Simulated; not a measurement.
# In3GaN4: interstitial F, part 2 of 4

What does interstitial F do to the electrons of In3GaN4 (P3m1 host)? The defect is relaxed in a supercell and its densities are compared with the perfect crystal's.

DFT PBE, scalar-relativistic, plane waves, PAW. The steps go on from the part before.

## Step 3: Relaxing the defect cell

Atoms within 3.2 Å of the site are nudged at random by about 0.03 Å, and the nearest get small starting moments, so that symmetry and spin can break.

File input.yaml:

```yaml
crystal:
  lattice:
    - [6.98576, 0.0, 0.0]
    - [-3.49288, 6.049846, 0.0]
    - [0.0, 0.0, 11.354861]
  atoms:
    - { symbol: In, position: [0.0, 0.0, 0.749555] }
    - { symbol: In, position: [0.0005540419, 0.4990090335, 0.7518439581], spin: 0.5 }
    - { symbol: In, position: [0.5006141685, 0.0049580136, 0.7477258154] }
    - { symbol: In, position: [0.4905843523, 0.4874697082, 0.7467329353] }
    - { symbol: In, position: [0.1707184832, 0.3374259937, 0.0076590924] }
    - { symbol: In, position: [0.1657897792, 0.8292763585, 0.006399285] }
    - { symbol: In, position: [0.666667, 0.333333, 0.00844] }
    - { symbol: In, position: [0.666667, 0.833333, 0.00844] }
    - { symbol: In, position: [0.166667, 0.333333, 0.490524] }
    - { symbol: In, position: [0.166667, 0.833333, 0.490524] }
    - { symbol: In, position: [0.666667, 0.333333, 0.490524] }
    - { symbol: In, position: [0.666667, 0.833333, 0.490524] }
    - { symbol: Ga, position: [0.0, 0.0, 0.246741] }
    - { symbol: Ga, position: [0.0, 0.5, 0.246741] }
    - { symbol: Ga, position: [0.5, 0.0, 0.246741] }
    - { symbol: Ga, position: [0.5, 0.5, 0.246741] }
    - { symbol: "N", position: [0.0, 0.0, 0.074718] }
    - { symbol: "N", position: [-0.0028126516, 0.5015932551, 0.0745681214] }
    - { symbol: "N", position: [0.5, 0.0, 0.074718] }
    - { symbol: "N", position: [0.5, 0.5, 0.074718] }
    - { symbol: "N", position: [0.0, 0.0, 0.5581] }
    - { symbol: "N", position: [0.0, 0.5, 0.5581] }
    - { symbol: "N", position: [0.5, 0.0, 0.5581] }
    - { symbol: "N", position: [0.5, 0.5, 0.5581] }
    - { symbol: "N", position: [0.166667, 0.333333, 0.296412] }
    - { symbol: "N", position: [0.166667, 0.833333, 0.296412] }
    - { symbol: "N", position: [0.666667, 0.333333, 0.296412] }
    - { symbol: "N", position: [0.666667, 0.833333, 0.296412] }
    - { symbol: "N", position: [0.1686396774, 0.3310243763, 0.8176766532], spin: 0.5 }
    - { symbol: "N", position: [0.1617860681, 0.8332139263, 0.8108839947], spin: 0.5 }
    - { symbol: "N", position: [0.666667, 0.333333, 0.816308] }
    - { symbol: "N", position: [0.6720133397, 0.8337092592, 0.8170673215] }
    - { symbol: F, position: [0.2503589588, 0.6665155666, 0.8356705015], spin: 0.5 }
magnetization:
  spin_polarized: true
basis:
  ecutwfc: 420
  fft_grid_basis: typed
kpoints:
  mp_grid: { grid: [3, 3, 1] }
hamiltonian:
  xc: pbe
  pseudopotentials: { kind: paw }
scf:
  occupations: { method: gaussian, width: 0.05 }
output:
  forces: true
  stress: false
  eigenvalues: false
  bader: false
  write_density: false
  volumetric_format: npy
  populations: true
relax:
  adjacent_minimum: "off"
  max_steps: 30
  f_tol: 0.05
```

Started as:

```sh
$ dft run input.yaml --threads 4 --pin off --max-ram 10240MiB --backend cpu --events-out ev --progress --plain --runs-dir out
```

Log:

```text
settings of this run that can trade accuracy for cost: output.eigenvalues: false. Do not mix this run's numbers with those of runs without the same settings; the input reference describes each key
Warning: RAYON_NUM_THREADS=4 ignored (pool sized by the plan → 4); use --threads N
Engine: dft, x86_64-unknown-linux-gnu
Pseudopotentials: kind: paw
Pseudopotential: In, paw, valence charge 13, recommended cutoff 420 eV (normal), In.paw
Pseudopotential: Ga, paw, valence charge 13, recommended cutoff 420 eV (normal), Ga.paw
Pseudopotential: N, paw, valence charge 5, recommended cutoff 420 eV (normal), N.paw
Pseudopotential: F, paw, valence charge 7, recommended cutoff 420 eV (normal), F.paw
Functional definition: PBE
  parameter kappa = 0.804
  parameter beta = 0.06672455060314922
  exchange = pbe_x(kappa = kappa, mu = beta*pi^2/3)
  correlation = pbe_c(beta = beta)
Crystal: 33 atoms, lattice volume = 479.888 Å³
Basis set: ecut = 420 eV, 9415 PW (Γ), exchange–correlation on 96×96×160 points (8 copies of the dense FFT grid, shifted against one another)
Bands: 182, of which v1, the nominal top of the filled ones, is band 148 counted from 1 (147 counted from 0)
Symmetry: 1 space group operations
Space group: P1 (ITA 1), of the structure as read, at distance tolerance 7.8e-5 Å
Magnetic group: BNS 1.1 (UNI 1), of the structure as read, at distance tolerance 7.8e-5 Å
k-points: 5 of 9 (time reversal used)
Non-local potential: In, projectors of the file, l = 0: 2, l = 1: 2, l = 2: 2, l = 3: 2
Non-local potential: Ga, projectors of the file, l = 0: 2, l = 1: 2, l = 2: 3, l = 3: 1
Non-local potential: N, projectors of the file, l = 0: 2, l = 1: 2, l = 2: 1
Non-local potential: F, projectors of the file, l = 0: 2, l = 1: 2, l = 2: 1
PAW form: soft (Blöchl's): semilocal exchange-correlation on the pseudo side does not see the compensation charge
PAW one-centre angular grid: In, 590 points (default); XC on 64 Gauss nodes
PAW one-centre angular grid: Ga, 590 points (default); XC on 64 Gauss nodes
PAW one-centre angular grid: N, 110 points (default); XC on 64 Gauss nodes
PAW one-centre angular grid: F, 110 points (default); XC on 64 Gauss nodes
Initial density: superposition of atomic densities (chi_scale 0.1, normalization cell, long waves kept (reshape's long-wave potential 0.96 eV rms))
Starting moments: Σ|m| = 2 μB on 4 of 33 sites
Initial wavefunctions: pseudopotential atomic-orbital guess
Functional: x = pbe(κ = 0.804, μ = 0.2195149727645171), c = pbe(β = 0.06672455060314922)
SCF iter   1: F=—  HF=-89292.495501 eV  |F-HF|=—  |Δ(HF+E_count)|=         —  Δρ=1.12e-1 (↑1.12e-1 ↓9.68e-2)  dr2=4.09e2  dr2_m=6.43e-1  M=0.120 μB ∫|m|=0.439 μB  β_m=0.30  ethr=3.10e-3  ⟨swp⟩=6.0  Hψ=6594  notcnv=0  defer=22
preconditioner: auto → Resta (q_TF=auto, 2.516 Å⁻¹)  ε∞=4.6  [insulator: Δε(μ)=0.224 eV  Ē_g=15.402 eV  σ=0.050 eV  W_gap=0.61  n_scr=134 (ndim 8)  ℏωp=29.1 eV  f_vac=0.000  D(μ)=11.42/eV (n_scr^D=66)  ε∞_Penn≈4.6]
spin=Collinear: Resta preconditioning applied to the charge; magnetization (m = ρ↑ − ρ↓) channel mixes plain (no charge-response kernel on spin).
SCF iter   2: F=—  HF=-89256.125950 eV  |F-HF|=—  |Δ(HF+E_count)|=    3.64e1  Δρ=4.41e-2 (↑3.75e-2 ↓4.41e-2)  dr2=1.94e1  dr2_m=2.20e-1  M=0.510 μB ∫|m|=0.655 μB  β_m=0.30  ethr=3.10e-3  ⟨swp⟩=4.3  Hψ=5877  notcnv=0  defer=274
SCF iter   3: F=—  HF=-89252.546949 eV  |F-HF|=—  |Δ(HF+E_count)|=    3.58e0  Δρ=2.49e-2 (↑2.11e-2 ↓2.49e-2)  dr2=6.53e0  dr2_m=1.08e-1  M=0.442 μB ∫|m|=0.572 μB  β_m=0.30  ethr=3.10e-3  ⟨swp⟩=2.5  Hψ=3653  notcnv=0  defer=274
SCF iter   4: F=—  HF=-89251.303677 eV  |F-HF|=—  |Δ(HF+E_count)|=    1.24e0  Δρ=1.29e-2 (↑1.29e-2 ↓1.06e-2)  dr2=1.93e0  dr2_m=6.87e-2  M=0.333 μB ∫|m|=0.460 μB  β_m=0.30  ethr=2.21e-3  ⟨swp⟩=3.4  Hψ=3689  notcnv=0  defer=274
SCF iter   5: F=—  HF=-89251.061411 eV  |F-HF|=—  |Δ(HF+E_count)|=   2.42e-1  Δρ=6.72e-3 (↑5.54e-3 ↓6.72e-3)  dr2=4.20e-1  dr2_m=3.34e-2  M=0.368 μB ∫|m|=0.473 μB  β_m=0.30  ethr=6.55e-4  ⟨swp⟩=4.0  Hψ=3611  notcnv=0  defer=280
SCF iter   6: F=—  HF=-89251.003983 eV  |F-HF|=—  |Δ(HF+E_count)|=   5.74e-2  Δρ=3.02e-3 (↑3.02e-3 ↓3.01e-3)  dr2=6.18e-2  dr2_m=1.95e-2  M=0.342 μB ∫|m|=0.438 μB  β_m=0.30  ethr=1.42e-4  ⟨swp⟩=2.8  Hψ=3661  notcnv=0  defer=274
SCF iter   7: F=—  HF=-89251.020097 eV  |F-HF|=—  |Δ(HF+E_count)|=   1.61e-2  Δρ=2.22e-3 (↑2.22e-3 ↓1.59e-3)  dr2=1.46e-2  dr2_m=1.11e-2  M=0.335 μB ∫|m|=0.421 μB  β_m=0.30  ethr=2.09e-5  ⟨swp⟩=2.1  Hψ=3085  notcnv=0  defer=274
Mixer restart at iter 7: flushing history
spin-set hold released at iteration 7 (site moments contracting): the magnetisation degrees of freedom join the quasi-Newton model from the next iteration; the mixer history was flushed
SCF iter   8: F=—  HF=-89251.023265 eV  |F-HF|=—  |Δ(HF+E_count)|=   3.17e-3  Δρ=1.47e-3 (↑1.47e-3 ↓1.24e-3)  dr2=5.86e-3  dr2_m=6.29e-3  M=0.335 μB ∫|m|=0.410 μB  β_m=0.59  ethr=4.95e-6  ⟨swp⟩=2.0  Hψ=3471  notcnv=0  defer=274
SCF iter   9: F=—  HF=-89251.030504 eV  |F-HF|=—  |Δ(HF+E_count)|=   7.24e-3  Δρ=5.96e-4 (↑5.96e-4 ↓4.36e-4)  dr2=2.43e-3  dr2_m=5.65e-4  M=0.334 μB ∫|m|=0.386 μB  β_m=0.60  ethr=1.99e-6  ⟨swp⟩=2.1  Hψ=3021  notcnv=0  defer=274
SCF iter  10: F=—  HF=-89251.031593 eV  |F-HF|=—  |Δ(HF+E_count)|=   1.09e-3  Δρ=1.27e-4 (↑1.27e-4 ↓1.20e-4)  dr2=1.80e-4  dr2_m=3.64e-5  M=0.333 μB ∫|m|=0.376 μB  β_m=0.80  ethr=8.23e-7  ⟨swp⟩=2.1  Hψ=3022  notcnv=0  defer=274
SCF iter  11: F=—  HF=-89251.031814 eV  |F-HF|=—  |Δ(HF+E_count)|=   2.22e-4  Δρ=8.93e-5 (↑8.93e-5 ↓8.65e-5)  dr2=1.74e-4  dr2_m=1.80e-6  M=0.333 μB ∫|m|=0.374 μB  β_m=0.68  ethr=6.11e-8  ⟨swp⟩=2.4  Hψ=3021  notcnv=0  defer=274
SCF iter  12: F=—  HF=-89251.031808 eV  |F-HF|=—  |Δ(HF+E_count)|=   6.54e-6  Δρ=1.70e-5 (↑1.35e-5 ↓1.70e-5)  dr2=3.03e-6  dr2_m=4.16e-7  M=0.333 μB ∫|m|=0.373 μB  β_m=0.75  ethr=2.12e-8  ⟨swp⟩=2.0  Hψ=6341  notcnv=0
SCF iter  13: F=-89251.031809 eV  HF=-89251.031810 eV  |F-HF|=1.00e-7  |Δ(HF+E_count)|=   1.90e-6  Δρ=9.02e-6 (↑9.02e-6 ↓6.07e-6)  dr2=9.50e-7  dr2_m=8.96e-8  M=0.333 μB ∫|m|=0.373 μB  ethr=1.03e-9  ⟨swp⟩=2.8  Hψ=3399  notcnv=0
SCF 1 converged in 13 iterations: F = -89251.031809 eV  dr2 = 9.50e-7
relax step   1: F+E_penalty+E_count = -89251.03180949 eV  Δ(F+E_penalty+E_count) = +0.000e0 eV  max|allowed force component| = 9.121e0 eV/Å  Δτ_max = 0.0000 Å  (13 SCF iters, dr2 threshold 6.25e-5 eV, accepted)
[... from here on, the SCF cycles and remarks between the steps are left out ...]
relax step   2: F+E_penalty+E_count = -89253.34007651 eV  Δ(F+E_penalty+E_count) = -2.308e0 eV  max|allowed force component| = 3.554e0 eV/Å  Δτ_max = 0.1945 Å  (9 SCF iters, dr2 threshold 1.00e-4 eV, accepted)
relax step   3: F+E_penalty+E_count = -89254.19958259 eV  Δ(F+E_penalty+E_count) = -8.595e-1 eV  max|allowed force component| = 1.594e0 eV/Å  Δτ_max = 0.1947 Å  (12 SCF iters, dr2 threshold 1.00e-4 eV, accepted)
relax step   4: F+E_penalty+E_count = -89254.64817521 eV  Δ(F+E_penalty+E_count) = -4.486e-1 eV  max|allowed force component| = 1.137e0 eV/Å  Δτ_max = 0.1948 Å  (11 SCF iters, dr2 threshold 1.00e-4 eV, accepted)
relax step   5: F+E_penalty+E_count = -89254.95107476 eV  Δ(F+E_penalty+E_count) = -3.029e-1 eV  max|allowed force component| = 1.052e0 eV/Å  Δτ_max = 0.2000 Å  (12 SCF iters, dr2 threshold 1.00e-4 eV, accepted)
relax step   6: F+E_penalty+E_count = -89255.20797411 eV  Δ(F+E_penalty+E_count) = -2.569e-1 eV  max|allowed force component| = 8.506e-1 eV/Å  Δτ_max = 0.1985 Å  (11 SCF iters, dr2 threshold 1.00e-4 eV, accepted)
relax step   7: F+E_penalty+E_count = -89255.39696286 eV  Δ(F+E_penalty+E_count) = -1.890e-1 eV  max|allowed force component| = 1.654e-1 eV/Å  Δτ_max = 0.2000 Å  (16 SCF iters, dr2 threshold 1.00e-4 eV, accepted)
relax step   8: F+E_penalty+E_count = -89255.40606880 eV  Δ(F+E_penalty+E_count) = -9.106e-3 eV  max|allowed force component| = 4.594e-2 eV/Å  Δτ_max = 0.0252 Å  (18 SCF iters, accepted)
SCF converged after 18 iterations
Magnetization: 0.0003 μB (147.5002 up, 147.4998 down)
Absolute magnetization: 0.0004 μB (∫|ρ↑−ρ↓|, with the PAW one-centre terms)
Spin contamination: 0.0000 ħ² per cell (⟨S²⟩ above its minimum at these occupations)
Per-site moments (μB) at R_I (Å): [(2.1331656531238544e-6, 0.8655868969213258), (1.1922139015789147e-6, 0.8907351500229438), (1.1758221442436957e-6, 0.890686305262523), (1.1805887778388644e-6, 0.8904978509235989), (7.609526803353588e-7, 0.892594981337193), (7.520762727340765e-7, 0.8930021536997842), (1.5013713833611878e-6, 0.8772617068467675), (7.534302190448901e-7, 0.8930316405375048), (5.323872239878407e-7, 0.8832681035976947), (5.295876454659229e-7, 0.8832407101823816), (5.159083667061144e-7, 0.8896202909347628), (5.233470897309316e-7, 0.8838136175112662), (-4.8226508523764055e-9, 0.8049886264111776), (4.80335329048184e-8, 0.7934316227552615), (5.098186616129518e-8, 0.7928195163124354), (5.1463207202372945e-8, 0.7938362529396404), (1.3133763444205253e-5, 0.8049886264111776), (2.210099018931929e-5, 0.7934316227552615), (2.2020415913631954e-5, 0.7928195163124354), (2.2188674160257707e-5, 0.7938362529396404), (1.262950432028221e-5, 0.8832407101823816), (1.1229730766886136e-5, 0.8904392034240298), (1.1080526396448514e-5, 0.8896202909347628), (1.1125393408925785e-5, 0.8896402620376842), (6.036698151388992e-6, 0.8639325841300871), (6.050025654955092e-6, 0.8641855960887906), (7.500474604963061e-6, 0.8612817518015348), (6.036809350938492e-6, 0.8632187780997995), (2.9518843318564745e-5, 0.8657647101096169), (2.942505624315811e-5, 0.8655868969213258), (2.453409790272809e-5, 0.8961079215528844), (2.9118463876774108e-5, 0.8656413202888723), (3.2959569312124036e-7, 0.9136845776438461)]
Free energy (F): -89255.406069 eV
Harris-Foulkes:  -89255.406069 eV  (|F-HF|=5.24e-10)
Internal energy: -89255.386549 eV  (E = F + TS)
E sigma→0 (E₀):  -89255.396309 eV
Entropy (-TS):   -0.019520 eV (-0.592 meV/atom)
Fermi energy:    9.052350 eV
--- Per-component energies (eV) ---
  E_band       = -149.056724
  E_kinetic    = 5661.539990
  E_local      = -24201.963185  (includes V_loc(G=0)·N_el)
  E_nonlocal   = 6952.989945
  E_hartree    = 9953.178679
  E_xc         = -3880.124392
  E_vxc        = -2724.197094  (∫ρ·V_xc dr)
  E_paw        = -60105.467330  (= ΣΔE_a)
  E_vpaw       = -5743.787283  (= ΣTr[D̂ρ^β])
  E_aug_tail   = 0.003321  (compensation charges beyond the density's cutoff)
  E_ewald      = -23635.543576
  E_smearing   = -0.019520  (= −TS)
  E_closure    = -0.000000  (closes the sum)
  Σ components = -89255.406069   (vs F -89255.406069, Δ=0.00e0)
--- Forces (eV/Å), atoms counted from 1 ---
  atom   1  In    -0.00124389     0.00666037     0.01020449
  atom   2  In    -0.00847315    -0.00372050    -0.00085022
  atom   3  In    -0.00016375     0.01455039    -0.00441252
  atom   4  In     0.00872028    -0.01304503    -0.00571135
  atom   5  In     0.00136269    -0.04594141     0.00431189
  atom   6  In    -0.03995380     0.01823538     0.00934891
  atom   7  In     0.00099683     0.00656227    -0.01087290
  atom   8  In     0.03759514     0.01696591     0.02558232
  atom   9  In    -0.00580922     0.01376156     0.01213548
  atom  10  In     0.00490962    -0.01590542    -0.00167827
  atom  11  In     0.00663621     0.00900302     0.03041517
  atom  12  In    -0.00244583    -0.00685827    -0.00428219
  atom  13  Ga    -0.00203233    -0.00542187    -0.02179478
  atom  14  Ga     0.00855037     0.00905775    -0.00404544
  atom  15  Ga    -0.00371414    -0.01989335     0.01068512
  atom  16  Ga    -0.01770614     0.00938667    -0.02365171
  atom  17  N      0.00462630    -0.00693900     0.02566891
  atom  18  N     -0.00311473     0.00450960     0.02255469
  atom  19  N      0.00535410     0.00155851     0.00336510
  atom  20  N      0.01248432     0.00185328     0.03242792
  atom  21  N     -0.01353915    -0.00734453    -0.00518023
  atom  22  N     -0.01366663    -0.00403310    -0.04519616
  atom  23  N      0.00385853     0.00681148    -0.00285978
  atom  24  N      0.00738104     0.00017917     0.00112690
  atom  25  N     -0.01730357    -0.00340258    -0.03103756
  atom  26  N      0.00554314     0.00048739    -0.00875387
  atom  27  N      0.03495201    -0.00897179    -0.01234948
  atom  28  N     -0.00583138     0.02040603     0.03444737
  atom  29  N     -0.00182246     0.00695533    -0.00546585
  atom  30  N      0.00795060    -0.01754925    -0.00978385
  atom  31  N      0.00066806     0.00095735    -0.00877312
  atom  32  N     -0.01535276    -0.00059236    -0.00132748
  atom  33  F      0.00057859     0.01171839    -0.01425667
  max |Σ_I F_I| component: 9.15e-6 eV/Å
--- Relaxed structure (8 steps of the walk, 8 accepted, 0 SCFs on fresh bases) ---
  F+E_penalty+E_count = -89255.40606880 eV   max|allowed force component| = 4.594e-2 eV/Å
  atoms:
    - { symbol: In, position: [-0.0026232790785104933, -0.000301424090456694, 0.7336112240193384] }
    - { symbol: In, position: [0.0013158942045388144, 0.5018194573333947, 0.7498446416882399] }
    - { symbol: In, position: [0.49552097108780513, -0.004168288868170405, 0.749520992601802] }
    - { symbol: In, position: [0.4954702948515198, 0.5016728186669885, 0.7494878232314459] }
    - { symbol: In, position: [0.16447510079319366, 0.334357901500897, 0.0050599453989585] }
    - { symbol: In, position: [0.16452023941299582, 0.8323816930350265, 0.005148195275738591] }
    - { symbol: In, position: [0.6636212166934539, 0.3328873344561971, 0.008124107613328354] }
    - { symbol: In, position: [0.6625126016380669, 0.8323591688218692, 0.004917815408480925] }
    - { symbol: In, position: [0.16577330878757413, 0.3363505997086809, 0.48608823765295117] }
    - { symbol: In, position: [0.1658160169654453, 0.8314843383729112, 0.4860430739911476] }
    - { symbol: In, position: [0.6642120533922726, 0.3331098298753815, 0.4905966642837903] }
    - { symbol: In, position: [0.661116835311474, 0.8316181343527965, 0.4857788673223511] }
    - { symbol: Ga, position: [-0.002618228531848126, -0.00019917600106508996, 0.24432588077738993] }
    - { symbol: Ga, position: [-0.005236010804623464, 0.4984169442832191, 0.2452111086744186] }
    - { symbol: Ga, position: [0.4984790979564594, 0.002174676811696736, 0.2451215118498605] }
    - { symbol: Ga, position: [0.49843755931387046, 0.4984217849050137, 0.24523352663388742] }
    - { symbol: N, position: [-0.002847708758723271, -0.00019567720202080813, 0.07246231410427856] }
    - { symbol: N, position: [-0.008521403889863027, 0.49676318813947734, 0.0758239271231034] }
    - { symbol: N, position: [0.4998685063440472, 0.005155462052408966, 0.07586343154224044] }
    - { symbol: N, position: [0.4997539574816495, 0.4968667041489167, 0.07575783409680599] }
    - { symbol: N, position: [-0.0023214187185846445, -0.00017081348246017461, 0.54451099377152] }
    - { symbol: N, position: [-0.0015627973216227886, 0.5002385921506457, 0.557156618877153] }
    - { symbol: N, position: [0.49713632979142186, -0.0011260928412954025, 0.5566400966732672] }
    - { symbol: N, position: [0.49716204275093917, 0.5003268719778755, 0.5566076336329884] }
    - { symbol: N, position: [0.16451260412518123, 0.3339177015154654, 0.2938671230302274] }
    - { symbol: N, position: [0.16423353802250545, 0.8325394728951562, 0.2936649815699762] }
    - { symbol: N, position: [0.6634847023620322, 0.3331333899132879, 0.29848664872674] }
    - { symbol: N, position: [0.6630876701665676, 0.8323734840066355, 0.2932355923117015] }
    - { symbol: N, position: [0.15623001309819637, 0.3173137455258936, 0.807965351215737] }
    - { symbol: N, position: [0.156419258859204, 0.8413225674874277, 0.8081089434521334] }
    - { symbol: N, position: [0.6639737285948188, 0.33300647877259404, 0.8154008371282649] }
    - { symbol: N, position: [0.679779283399681, 0.8408064378185535, 0.8079213572664222] }
    - { symbol: F, position: [0.33040123919886094, 0.6662011849570557, 0.9226453775543118] }
--- Löwdin populations: 33 sites ---
  site symbol       q [e]    m [muB]
     0     In     12.1167    -0.0000
     1     In     12.1003    -0.0000
     2     In     12.1003    -0.0000
     3     In     12.1004    -0.0000
     4     In     12.0241    -0.0000
     5     In     12.0242    -0.0000
     6     In     12.0910    -0.0000
     7     In     12.0240    -0.0000
     8     In     12.1132    -0.0000
     9     In     12.1134    -0.0000
    10     In     12.1191    -0.0000
    11     In     12.1137    -0.0000
    12     Ga     12.2800    -0.0000
    13     Ga     12.2861    -0.0000
    14     Ga     12.2857    -0.0000
    15     Ga     12.2851    -0.0000
    16      N      5.8010     0.0000
    17      N      5.8060     0.0000
    18      N      5.8062     0.0000
    19      N      5.8061     0.0000
    20      N      5.8484     0.0000
    21      N      5.8360     0.0000
    22      N      5.8363     0.0000
    23      N      5.8364     0.0000
    24      N      5.7211     0.0000
    25      N      5.7209     0.0000
    26      N      5.7233     0.0000
    27      N      5.7208     0.0000
    28      N      5.8083     0.0000
    29      N      5.8083     0.0000
    30      N      5.8194     0.0000
    31      N      5.8086     0.0000
    32      F      7.4710     0.0000
  spilling = 0.002186 (of n_electrons = 295.000000)
settings of this run that can trade accuracy for cost: output.eigenvalues: false. Do not mix this run's numbers with those of runs without the same settings; the input reference describes each key
```

Run time: 6.9 min. Hardware: 4 threads of Intel Xeon Platinum 8375C at 2.90GHz (Ice Lake), shared host; peak memory 2.2 GiB.

```tsv
step	energy from step 1 (eV)	largest force component (eV/Å)
1	0.000	9.121
2	-2.308	3.554
3	-3.168	1.594
4	-3.616	1.137
5	-3.919	1.052
6	-4.176	0.851
7	-4.365	0.165
8	-4.374	0.046
```

(Continued in part 3 of 4.)
